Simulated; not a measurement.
# HfO₂F₂ (singlet): from a generated start to a stationary point

Where does this start of HfO₂F₂ (singlet) end when it is relaxed?

The runs use an electronic-structure code, Gaussian basis; RKS PBE0/def2-TZVP.

### 1 The starting structure

5 atoms, charge 0, spin multiplicity 1.

Atoms are counted from 1 here; the program's logs count them from 0.

Bond lengths: Hf1–O2 2.109 Å, Hf1–O3 2.109 Å, Hf1–F4 2.019 Å, Hf1–F5 2.019 Å. Angles: O2–Hf1–O3 109.5°, O2–Hf1–F4 109.5°, O2–Hf1–F5 109.5°, O3–Hf1–F4 109.5°, O3–Hf1–F5 109.5°, F4–Hf1–F5 109.5°.

The start was built by rule and, where that kept it together, relaxed with GFN2-xTB. Sticks and bond lists go by distance. No spin-orbit coupling is included. Elements past krypton take def2 core potentials. 

### 2 The run

Input file in.yaml:

```yaml
crystal:
  periodic: [false, false, false]
  atoms:
    - {symbol: Hf, position_ang: [0.000000, 0.000000, 0.021447]}
    - {symbol: O, position_ang: [1.217470, 1.217470, 1.238917]}
    - {symbol: O, position_ang: [-1.217470, -1.217470, 1.238917]}
    - {symbol: F, position_ang: [-1.165540, 1.165540, -1.144093]}
    - {symbol: F, position_ang: [1.165540, -1.165540, -1.144093]}
basis:
  gaussian: {orbitals: def2-TZVP}
hamiltonian: {xc: pbe0}
relax: {f_tol: 0.004, max_steps: 80}
```

On the command line:

```bash
> dft run in.yaml --threads 1 --pin off --events-out ev --progress --plain --max-ram 2176MiB
```

The log of the run:

```text
Functional definition: PBE0
  name "PBE0"
  cite "Adamo & Barone, J. Chem. Phys. 110, 6158 (1999) doi:10.1063/1.478522"
  cite "Perdew, Burke & Ernzerhof, Phys. Rev. Lett. 77, 3865 (1996) doi:10.1103/PhysRevLett.77.3865"
  parent pbe
  parameter a = 0.25
  parameter kappa = 0.804
  parameter beta = 0.06672455060314922
  exchange = (1 - a)*pbe_x(kappa = kappa, mu = beta*pi^2/3) + a*exact_x
  correlation = pbe_c(beta = beta)
1007 factors; their error is unknown
mean field evaluation 1: about -10820.0616 eV, gradient 7.1e1 eV
mean field evaluation 2: about -10757.4599 eV, gradient 2.1e2 eV
mean field evaluation 4: about -10828.5067 eV, gradient 5.5e0 eV
mean field evaluation 8: about -10828.5716 eV, gradient 1.2e-1 eV
mean field evaluation 16: about -10828.6103 eV, gradient 8.8e-4 eV
mean field evaluation 32: about -10828.2094 eV, gradient 7.5e0 eV
mean field -10828.61025145 eV, -397.9440868450 hartree, gradient 1.6e-5 eV, S^2 0.000000; 2 other end points of the search recorded, 0 dependent functions left out
the calculation of the forces begins
reference -10828.61028624 eV, -397.9440881238 hartree; 23, 23 occupied and 141, 141 virtual orbitals, 1007 factors
relax step   1: F+E_penalty+E_count = -10828.61025145 eV  Δ(F+E_penalty+E_count) = +0.000e0 eV  max|allowed force component| = 1.968e0 eV/Å  Δτ_max = 0.0000 Å  (93 SCF iters, accepted)
these checks for a lower state are left out or cut short: starts, cluster_reference, orbital_swaps, neighbouring_geometries, increment
1007 factors; their error is unknown
mean field -10829.61110198 eV, -397.9808674236 hartree, gradient 8.4e-6 eV, S^2 0.000000; 0 other end points of the search recorded, 0 dependent functions left out
the calculation of the forces begins
reference -10829.61113721 eV, -397.9808687184 hartree; 23, 23 occupied and 141, 141 virtual orbitals, 1007 factors
relax step   2: F+E_penalty+E_count = -10829.61110198 eV  Δ(F+E_penalty+E_count) = -1.001e0 eV  max|allowed force component| = 6.497e-1 eV/Å  Δτ_max = 0.1988 Å  (53 SCF iters, accepted)
these checks for a lower state are left out or cut short: starts, cluster_reference, orbital_swaps, neighbouring_geometries, increment
1007 factors; their error is unknown
mean field -10830.00907388 eV, -397.9954926214 hartree, gradient 1.2e-5 eV, S^2 0.000000; 0 other end points of the search recorded, 0 dependent functions left out
the calculation of the forces begins
reference -10830.00910907 eV, -397.9954939145 hartree; 23, 23 occupied and 141, 141 virtual orbitals, 1007 factors
relax step   3: F+E_penalty+E_count = -10830.00907388 eV  Δ(F+E_penalty+E_count) = -3.980e-1 eV  max|allowed force component| = 8.181e-1 eV/Å  Δτ_max = 0.1950 Å  (57 SCF iters, accepted)
these checks for a lower state are left out or cut short: starts, cluster_reference, orbital_swaps, neighbouring_geometries, increment
1007 factors; their error is unknown
mean field -10830.62547231 eV, -398.0181448456 hartree, gradient 1.2e-5 eV, S^2 0.000000; 0 other end points of the search recorded, 0 dependent functions left out
the calculation of the forces begins
reference -10830.62550763 eV, -398.0181461438 hartree; 23, 23 occupied and 141, 141 virtual orbitals, 1007 factors
relax step   4: F+E_penalty+E_count = -10830.62547231 eV  Δ(F+E_penalty+E_count) = -6.164e-1 eV  max|allowed force component| = 1.403e0 eV/Å  Δτ_max = 0.1962 Å  (52 SCF iters, accepted)
these checks for a lower state are left out or cut short: starts, cluster_reference, orbital_swaps, neighbouring_geometries, increment
1007 factors; their error is unknown
mean field evaluation 64: about -10831.4013 eV, gradient 2.0e0 eV
mean field -10831.51936813 eV, -398.0509949113 hartree, gradient 1.2e-5 eV, S^2 0.000000; 0 other end points of the search recorded, 0 dependent functions left out
the calculation of the forces begins
reference -10831.51940376 eV, -398.0509962207 hartree; 23, 23 occupied and 141, 141 virtual orbitals, 1007 factors
relax step   5: F+E_penalty+E_count = -10831.51936813 eV  Δ(F+E_penalty+E_count) = -8.939e-1 eV  max|allowed force component| = 2.041e0 eV/Å  Δτ_max = 0.1928 Å  (39 SCF iters, accepted)
these checks for a lower state are left out or cut short: starts, cluster_reference, orbital_swaps, neighbouring_geometries, increment
1007 factors; their error is unknown
mean field -10832.50952980 eV, -398.0873826814 hartree, gradient 2.5e-5 eV, S^2 0.000000; 0 other end points of the search recorded, 0 dependent functions left out
the calculation of the forces begins
reference -10832.50956532 eV, -398.0873839866 hartree; 23, 23 occupied and 141, 141 virtual orbitals, 1007 factors
relax step   6: F+E_penalty+E_count = -10832.50952980 eV  Δ(F+E_penalty+E_count) = -9.902e-1 eV  max|allowed force component| = 1.301e0 eV/Å  Δτ_max = 0.1967 Å  (38 SCF iters, accepted)
these checks for a lower state are left out or cut short: starts, cluster_reference, orbital_swaps, neighbouring_geometries, increment
1007 factors; their error is unknown
mean field -10831.49177426 eV, -398.0499808554 hartree, gradient 9.0e-6 eV, S^2 0.000000; 0 other end points of the search recorded, 0 dependent functions left out
the calculation of the forces begins
reference -10831.49180825 eV, -398.0499821044 hartree; 23, 23 occupied and 141, 141 virtual orbitals, 1007 factors
relax step   7: F+E_penalty+E_count = -10831.49177426 eV  Δ(F+E_penalty+E_count) = +1.018e0 eV  max|allowed force component| = 8.059e0 eV/Å  Δτ_max = 0.1959 Å  (46 SCF iters, rejected (line search))
these checks for a lower state are left out or cut short: starts, cluster_reference, orbital_swaps, neighbouring_geometries, increment
1007 factors; their error is unknown
mean field evaluation 96: about -10832.6278 eV, gradient 3.5e-3 eV
mean field -10832.62778101 eV, -398.0917283334 hartree, gradient 2.5e-5 eV, S^2 0.000000; 0 other end points of the search recorded, 0 dependent functions left out
the calculation of the forces begins
reference -10832.62781634 eV, -398.0917296316 hartree; 23, 23 occupied and 141, 141 virtual orbitals, 1007 factors
relax step   8: F+E_penalty+E_count = -10832.62778101 eV  Δ(F+E_penalty+E_count) = -1.183e-1 eV  max|allowed force component| = 4.810e-1 eV/Å  Δτ_max = 0.0477 Å  (38 SCF iters, accepted)
these checks for a lower state are left out or cut short: starts, cluster_reference, orbital_swaps, neighbouring_geometries, increment
1007 factors; their error is unknown
mean field -10832.64078046 eV, -398.0922060542 hartree, gradient 4.9e-6 eV, S^2 0.000000; 0 other end points of the search recorded, 0 dependent functions left out
the calculation of the forces begins
reference -10832.64081568 eV, -398.0922073485 hartree; 23, 23 occupied and 141, 141 virtual orbitals, 1007 factors
relax step   9: F+E_penalty+E_count = -10832.64078046 eV  Δ(F+E_penalty+E_count) = -1.300e-2 eV  max|allowed force component| = 4.675e-2 eV/Å  Δτ_max = 0.0214 Å  (33 SCF iters, accepted)
these checks for a lower state are left out or cut short: starts, cluster_reference, orbital_swaps, neighbouring_geometries, increment
1007 factors; their error is unknown
mean field -10832.64092505 eV, -398.0922113679 hartree, gradient 2.6e-5 eV, S^2 0.000000; 0 other end points of the search recorded, 0 dependent functions left out
the calculation of the forces begins
reference -10832.64096028 eV, -398.0922126624 hartree; 23, 23 occupied and 141, 141 virtual orbitals, 1007 factors
relax step  10: F+E_penalty+E_count = -10832.64092505 eV  Δ(F+E_penalty+E_count) = -1.446e-4 eV  max|allowed force component| = 3.289e-3 eV/Å  Δτ_max = 0.0016 Å  (34 SCF iters, accepted)
1007 factors; their error is unknown
mean field evaluation 128: about -10832.5982 eV, gradient 5.8e-1 eV
mean field -10832.64092505 eV, -398.0922113679 hartree, gradient 2.6e-5 eV, S^2 0.000000; 1 other end points of the search recorded, 0 dependent functions left out
the calculation of the forces begins
reference -10832.64096028 eV, -398.0922126624 hartree; 23, 23 occupied and 141, 141 virtual orbitals, 1007 factors
Total energy: -10832.64096028 eV, -398.0922126624 hartree
Atom 0 at    -0.000017     0.000017    -0.270854 Å, force     0.000020    -0.000020    -0.003289 eV/Å
Atom 1 at     0.526752     0.526727     1.502312 Å, force     0.001418     0.001397     0.002126 eV/Å
Atom 2 at    -0.526727    -0.526752     1.502312 Å, force    -0.001397    -0.001418     0.002126 eV/Å
Atom 3 at    -1.165393     1.165393    -1.261365 Å, force     0.000369    -0.000369    -0.000515 eV/Å
Atom 4 at     1.165385    -1.165385    -1.261309 Å, force    -0.000410     0.000410    -0.000447 eV/Å
Dipole moment:    -0.000033     0.000033    -0.462933 e Å
```

Wall time 68 s (1 thread of Arm Neoverse V2, shared host); peak memory 0.31 GiB.

Energy and force along the way: (the energy doesn't fall at every step)

```csv
step,energy from step 1 (eV),largest force component (eV/Å)
1,0.0000,1.9680
2,-1.0009,0.6497
3,-1.3988,0.8181
4,-2.0152,1.4028
5,-2.9091,2.0408
6,-3.8993,1.3007
7,-2.8815,8.0586
8,-4.0175,0.4810
9,-4.0305,0.0467
10,-4.0307,0.0033
```

Bonds that changed most:

```csv
bond,before (Å),after (Å),change (Å)
O2–O3,3.444,1.490,-1.954
Hf1–O3,2.109,1.923,-0.185
Hf1–O2,2.109,1.923,-0.185
Hf1–F4,2.019,1.923,-0.096
Hf1–F5,2.019,1.923,-0.096
```

Mulliken charges at the end point, from the report:

```csv
atom,value (e)
Hf1,1.56
O2,-0.33
O3,-0.33
F4,-0.45
F5,-0.45
```

At the end: Bond lengths: Hf1–O2 1.923 Å, Hf1–O3 1.923 Å, Hf1–F4 1.923 Å, Hf1–F5 1.923 Å, O2–O3 1.490 Å. Angles: O2–Hf1–O3 45.6°, O2–Hf1–F4 118.4°, O2–Hf1–F5 118.4°, O3–Hf1–F4 118.4°, O3–Hf1–F5 118.4°, F4–Hf1–F5 118.0°, Hf1–O2–O3 67.2°, Hf1–O3–O2 67.2°.

### 3 What came out

| quantity | value |
| --- | --- |
| steps | 10 |
| energy gained | 4.031 eV |
| shift from the start (rms) | 0.657 Å |
| total energy | -10832.6410 eV |
| dipole moment | 2.22 D |

What this shows: By distance, O2–O3 formed. O2–O3 went from 3.444 to 1.490 Å. No vibrations were run, so this is a stationary point, not a proven minimum, and this spin need not be the ground state's.
